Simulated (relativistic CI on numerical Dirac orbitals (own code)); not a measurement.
# Fr V (Fr⁴⁺): levels and lines, part 2 of 2

The task is the spectrum of Fr⁴⁺: levels, purity of their labels, lifetimes and lines; further runs change one setting each.

Calculated with an in-house relativistic CI code, version 4; Dirac-Coulomb-Breit CI, KLI orbitals optimised for each configuration. Earlier steps stand in the parts before.

### 4 Slater integrals scaled by 0.75

The run's settings:

```ini
atom Fr  Z=87  charge=4  electrons=83
nucleus A=223  rms_radius_fm=5.6951
hamiltonian dirac-coulomb  breit=on  qed=on  c_scale=1
orbitals kli  potential=per-configuration
slater_scale 0.75
correlation p86
mixing on
configurations
  [Xe] 4f14 5d10 6s2 6p3
  [Xe] 4f14 5d10 6s 6p4
  [Xe] 4f14 5d10 6s2 6p2 6d
  [Xe] 4f14 5d10 6p5
  [Xe] 4f14 5d10 6s2 6p2 6f
  [Xe] 4f14 5d10 5f 6s2 6p2
  [Xe] 4f14 5d10 6s2 6p2 7s
  [Xe] 4f14 5d10 6s 6p3 6d
  [Xe] 4f14 5d10 6s2 6p2 7p
  [Xe] 4f14 5d10 5f 6s2 6p 6d
  [Xe] 4f14 5d10 6s 6p3 6f
  [Xe] 4f14 5d10 6s2 6p2 7d
  [Xe] 4f14 5d10 6s2 6p2 8s
  [Xe] 4f14 5d10 6s2 6p 6d2
  [Xe] 4f14 5d10 6s2 6d3
  [Xe] 4f14 5d10 6s2 6d2 6f
  [Xe] 4f14 5d10 5f 6s2 6d2
  [Xe] 4f14 5d10 6s2 6d2 7s
  [Xe] 4f14 5d10 6s 6p 6d3
end
```

Main fields:

```text
status: converged
levels [i, E_cm, J2, conf, term, w_term, w_jj]:
  - [0, 0, 3, "6s2 6p3", "2P*", 0.4049, 0.9665]
  - [1, 39103.887, 3, "6s2 6p3", "4S*", 0.4941, 0.9662]
  - [2, 45734.186, 5, "6s2 6p3", "2D*", 0.9803, 0.9803]
  - [3, 55191.084, 1, "6s2 6p3", "2P*", 0.9828, 0.9828]
  - [4, 95668.125, 3, "6s2 6p3", "2P*", 0.5593, 0.9663]
  - [5, 144533.87, 3, "6s2 6p2 6d", "4F", 0.3691, 0.9221]
  - [6, 148074.63, 5, "6s 6p4", "4P", 0.3987, 0.4734]
  - [7, 161627.13, 5, "6s 6p4", "4P", 0.3231, 0.4766]
  - [8, 163800.87, 5, "6s2 6p2 5f", "4G*", 0.3935, 0.9587]
  - [9, 165401.63, 1, "6s2 6p2 7s", "4P", 0.4206, 0.7758]
  - [10, 167591.01, 7, "6s2 6p2 5f", "2F*", 0.2543, 0.9472]
  - [11, 172158.31, 3, "6s 6p4", "4P", 0.3041, 0.5199]
  - [12, 172922.05, 1, "6s 6p4", "4P", 0.3536, 0.5465]
  - [13, 186573.76, 5, "6s2 6p2 6d", "2F", 0.4685, 0.9528]
  - [14, 186961.03, 3, "6s2 6p2 6d", "4D", 0.2951, 0.8725]
  - [15, 187053.72, 1, "6s2 6p2 6d", "4D", 0.7307, 0.9539]
  - "... 184 more rows left out ..."
n_levels_all: 887
total_energy [Ha]: -24258.561519
configurations [conf, odd, states, E_av_cm, breit_Ha, qed_Ha, corr_Ha]:
  - ["6s2 6p3", 1, 20, 51455.5, 30.63, 21.32, -5.963]
  - ["6s 6p4", 0, 30, 207004, 30.63, 21.31, -5.959]
  - ["6s2 6p2 6d", 0, 150, 218390, 30.63, 21.31, -5.95]
  - ["6p5", 1, 6, 383306, 30.63, 21.31, -5.955]
  - ["6s2 6p2 6f", 1, 210, 339011, 30.63, 21.32, -5.936]
  - ["6s2 6p2 5f", 1, 210, 229820, 30.63, 21.31, -5.963]
  - ["6s2 6p2 7s", 0, 30, 232426, 30.63, 21.32, -5.942]
  - ["6s 6p3 6d", 1, 400, 368465, 30.63, 21.31, -5.947]
  - ["6s2 6p2 7p", 1, 90, 278328, 30.63, 21.32, -5.939]
  - ["6s2 6p 5f 6d", 0, 840, 395634, 30.62, 21.31, -5.952]
  - ["6s 6p3 6f", 0, 560, 492534, 30.63, 21.31, -5.932]
  - ["6s2 6p2 7d", 0, 150, 334129, 30.63, 21.32, -5.936]
  - ["6s2 6p2 8s", 0, 30, 336808, 30.63, 21.32, -5.933]
  - ["6s2 6p 6d2", 1, 270, 392831, 30.62, 21.31, -5.942]
  - "... 5 more rows left out ..."
ionisation_energy [eV]: 51.173
```

It took 3 s on 1 thread of AMD EPYC 7R43 (Zen 3), shared host.

How the levels moved (cm⁻¹, from the main run's lowest level): (levels that can't be paired are left out)

```tsv
level	main run	shift
6p3 2D°5/2	45545	+189.4
6p3 2P°1/2	56242	-1051.1
6p3 [6p3/2^3] J=3/2°	95697	-28.5
6p2 6d [6p1/2^2 6d3/2] J=3/2	144510	+23.9
6s 6p4 4P5/2 + 6p2 6d 4P	146242	+1833.0
6s 6p4 [6p1/2^2 6d5/2] J=5/2	161751	-124.0
6p2 5f [6p1/2^2 5f5/2] J=5/2°	164240	-439.0
6p2 7s [6p1/2^2 7s] J=1/2	165686	-284.5
6p2 5f [6p1/2^2 5f7/2] J=7/2°	168332	-741.2
6s 6p4 4P3/2 + 2D	171019	+1139.4
6s 6p4 4P1/2 + 2S	172711	+210.6
```

### 5 Without configuration mixing

The settings differ from step 4 so:

```diff
@@ -4,5 +4,5 @@
 orbitals kli  potential=per-configuration
-slater_scale 0.75
+slater_scale 0.85
 correlation p86
-mixing on
+mixing off
 configurations
```

Main fields:

```text
status: converged
levels [i, E_cm, J2, conf, term, w_term, w_jj]:
  - [0, 0, 3, "6s2 6p3", "4S*", 0.3944, 0.965]
  - [1, 38930.421, 3, "6s2 6p3", "2D*", 0.4993, 0.9678]
  - [2, 47312.408, 5, "6s2 6p3", "2D*", 1, 1]
  - [3, 57986.946, 1, "6s2 6p3", "2P*", 1, 1]
  - [4, 98646.129, 3, "6s2 6p3", "2P*", 0.5825, 0.9853]
  - [5, 142809.09, 3, "6s2 6p2 6d", "4F", 0.4484, 0.9686]
  - [6, 152497.17, 5, "6s2 6p2 6d", "4F", 0.2786, 0.9112]
  - [7, 154775.06, 5, "6s 6p4", "4P", 0.86, 0.9471]
  - [8, 161294.3, 5, "6s2 6p2 5f", "4G*", 0.4171, 0.9639]
  - [9, 164178.3, 1, "6s2 6p2 7s", "4P", 0.5603, 0.9834]
  - [10, 165610.59, 7, "6s2 6p2 5f", "2F*", 0.2384, 0.9465]
  - [11, 175579.56, 1, "6s 6p4", "4P", 0.5874, 0.8409]
  - "... 188 more rows left out ..."
n_levels_all: 887
total_energy [Ha]: -24258.543532
configurations [conf, odd, states, E_av_cm, breit_Ha, qed_Ha, corr_Ha]:
  - ["6s2 6p3", 1, 20, 47507.7, 30.63, 21.32, -5.963]
  - ["6s 6p4", 0, 30, 203056, 30.63, 21.31, -5.959]
  - ["6s2 6p2 6d", 0, 150, 214442, 30.63, 21.31, -5.95]
  - ["6p5", 1, 6, 379358, 30.63, 21.31, -5.955]
  - ["6s2 6p2 6f", 1, 210, 335063, 30.63, 21.32, -5.936]
  - ["6s2 6p2 5f", 1, 210, 225872, 30.63, 21.31, -5.963]
  - ["6s2 6p2 7s", 0, 30, 228478, 30.63, 21.32, -5.942]
  - ["6s 6p3 6d", 1, 400, 364517, 30.63, 21.31, -5.947]
  - ["6s2 6p2 7p", 1, 90, 274380, 30.63, 21.32, -5.939]
  - ["6s2 6p 5f 6d", 0, 840, 391686, 30.62, 21.31, -5.952]
  - ["6s 6p3 6f", 0, 560, 488586, 30.63, 21.31, -5.932]
  - ["6s2 6p2 7d", 0, 150, 330181, 30.63, 21.32, -5.936]
  - ["6s2 6p2 8s", 0, 30, 332860, 30.63, 21.32, -5.933]
  - ["6s2 6p 6d2", 1, 270, 388883, 30.62, 21.31, -5.942]
  - "... 5 more rows left out ..."
```

Run time: 3 s. Hardware: 1 thread of AMD EPYC 7R43 (Zen 3), shared host.

How the levels moved (cm⁻¹, from the main run's lowest level): (levels that can't be paired are left out)

```tsv
level	main run	shift
6p3 [6p1/2 6p3/2^2] J=3/2°	38257	+673.8
6p3 2D°5/2	45545	+1767.6
6p3 2P°1/2	56242	+1744.8
6p3 [6p3/2^3] J=3/2°	95697	+2949.5
6p2 6d [6p1/2^2 6d3/2] J=3/2	144510	-1700.8
6p2 5f [6p1/2^2 5f5/2] J=5/2°	164240	-2945.6
6p2 7s [6p1/2^2 7s] J=1/2	165686	-1507.9
6p2 5f [6p1/2^2 5f7/2] J=7/2°	168332	-2721.6
6s 6p4 4P3/2 + 2D	171019	+5427.2
6s 6p4 4P1/2 + 2S	172711	+2868.1
```

### 6 Non-relativistic limit (c × 1000)

The settings differ from step 5 so:

```diff
@@ -2,3 +2,3 @@
 nucleus A=223  rms_radius_fm=5.6951
-hamiltonian dirac-coulomb  breit=on  qed=on  c_scale=1
+hamiltonian dirac-coulomb  breit=off  qed=off  c_scale=1000
 orbitals kli  potential=per-configuration
@@ -6,3 +6,3 @@
 correlation p86
-mixing off
+mixing on
 configurations
```

Main fields:

```text
status: converged
levels [i, E_cm, J2, conf, term, w_term, w_jj]:
  - [0, 0, 3, "6s2 6p3", "4S*", 0.9773, 0.5429]
  - [1, 13439.528, 3, "6s2 6p3", "2D*", 0.9621, 0.4276]
  - [2, 13439.528, 5, "6s2 6p3", "2D*", 0.9621, 0.9621]
  - [3, 23557.543, 1, "6s2 6p3", "2P*", 0.9612, 0.9612]
  - [4, 23557.543, 3, "6s2 6p3", "2P*", 0.9612, 0.4806]
  - [5, 94758.212, 5, "6s 6p4", "4P", 0.9129, 0.6086]
  - [6, 94758.229, 3, "6s 6p4", "4P", 0.9129, 0.8115]
  - [7, 94758.24, 1, "6s 6p4", "4P", 0.9129, 0.4057]
  - [8, 117573.74, 3, "6s 6p4", "2D", 0.8026, 0.5351]
  - [9, 117573.74, 5, "6s 6p4", "2D", 0.8026, 0.5351]
  - [10, 136485.71, 3, "6s2 6p2 6d", "2P", 0.5228, 0.2612]
  - [11, 136485.73, 1, "6s2 6p2 6d", "2P", 0.5228, 0.3296]
  - [12, 137146.07, 1, "6s 6p4", "2S", 0.8173, 0.5449]
  - [13, 147311.06, 5, "6s2 6p2 5f", "4G*", 0.98, 0.475]
  - [14, 147311.06, 7, "6s2 6p2 5f", "4G*", 0.98, 0.5333]
  - [15, 147311.07, 9, "6s2 6p2 5f", "4G*", 0.98, 0.4978]
  - "... 184 more rows left out ..."
n_levels_all: 887
total_energy [Ha]: -22477.339392
configurations [conf, odd, states, E_av_cm, breit_Ha, qed_Ha, corr_Ha]:
  - ["6s2 6p3", 1, 20, 22884.7, 0, 0, -5.887]
  - ["6s 6p4", 0, 30, 126535, 0, 0, -5.884]
  - ["6s2 6p2 6d", 0, 150, 169718, 0, 0, -5.877]
  - ["6p5", 1, 6, 249725, 0, 0, -5.882]
  - ["6s2 6p2 6f", 1, 210, 293628, 0, 0, -5.86]
  - ["6s2 6p2 5f", 1, 210, 162810, 0, 0, -5.891]
  - ["6s2 6p2 7s", 0, 30, 209911, 0, 0, -5.865]
  - ["6s 6p3 6d", 1, 400, 266517, 0, 0, -5.876]
  - ["6s2 6p2 7p", 1, 90, 242580, 0, 0, -5.863]
  - ["6s2 6p 5f 6d", 0, 840, 307646, 0, 0, -5.881]
  - ["6s 6p3 6f", 0, 560, 393100, 0, 0, -5.858]
  - ["6s2 6p2 7d", 0, 150, 291810, 0, 0, -5.86]
  - ["6s2 6p2 8s", 0, 30, 304355, 0, 0, -5.856]
  - ["6s2 6p 6d2", 1, 270, 323182, 0, 0, -5.871]
  - "... 5 more rows left out ..."
```

It took 2.2 s on 1 thread of AMD EPYC 7R43 (Zen 3), shared host.

How the levels moved (cm⁻¹, from the main run's lowest level): (levels that can't be paired are left out)

```tsv
level	main run	shift
6p3 [6p1/2 6p3/2^2] J=3/2°	38257	-24817.1
6p3 2D°5/2	45545	-32105.3
6p3 2P°1/2	56242	-32684.6
6p3 [6p3/2^3] J=3/2°	95697	-72139.1
6s 6p4 4P5/2 + 6p2 6d 4P	146242	-51483.4
6p2 5f [6p1/2^2 5f5/2] J=5/2°	164240	-16928.8
```

### 7 What each setting moved

What follows sums up all 2 parts.

| run | time | mean size of shift, levels followed (cm⁻¹) | lowest level | ionisation energy (eV) |
| --- | --- | --- | --- | --- |
| main run | 3.1 s | 0 | 6p3 [6p3/2] J=3/2° | 51.215 |
| Slater integrals scaled by 1 | 3 s | 1091 | 6p3 [6p3/2] J=3/2° | 51.285 |
| Slater integrals scaled by 0.75 | 3 s | 551 | 6p3 [6p3/2] J=3/2° | 51.173 |
| without configuration mixing | 3 s | 2431 | 6p3 [6p3/2] J=3/2° | - |
| non-relativistic limit (c × 1000) | 2.2 s | 38360 | 6p3 4S°3/2 | - |

The tabulated theoretical ionisation energy (NIST) is 50 eV.

### 8 What came out

| quantity | value |
| --- | --- |
| lowest level | 6p3 [6p3/2] J=3/2° |
| first excitation | 6p3 [6p1/2 6p3/2^2] J=3/2°, 38257 cm⁻¹ |
| lowest level of the other parity | 6p2 6d [6p1/2^2 6d3/2] J=3/2, 144510 cm⁻¹ |
| levels in the model | 887 |
| fastest E1 line (by rate) to the lowest level among the lowest 200 of 887 levels | 49.07 nm, from 6p2 6d 4P5/2 + 2D |
| ionisation energy | 51.215 eV |
| ionisation energy, tabulated theoretical (NIST) | 50 eV |

The lowest level is 6p3 [6p3/2] J=3/2°, 39 % pure in LS and 96 % in jj coupling; over the low levels the means are 48 and 83 %, so jj coupling describes them better. The ionisation energy agrees with the tabulated theoretical value within its uncertainty of 1.9 eV. Of the changes tried, the run «non-relativistic limit (c × 1000)» moves the low levels most, by 38360 cm⁻¹ on average. Low levels that differ in the count of f electrons can be misplaced by several ten thousand cm⁻¹. NIST names this ground level 4S°3/2; the leading computed term differs because terms mix. Lifetimes count radiative decay inside the model alone.
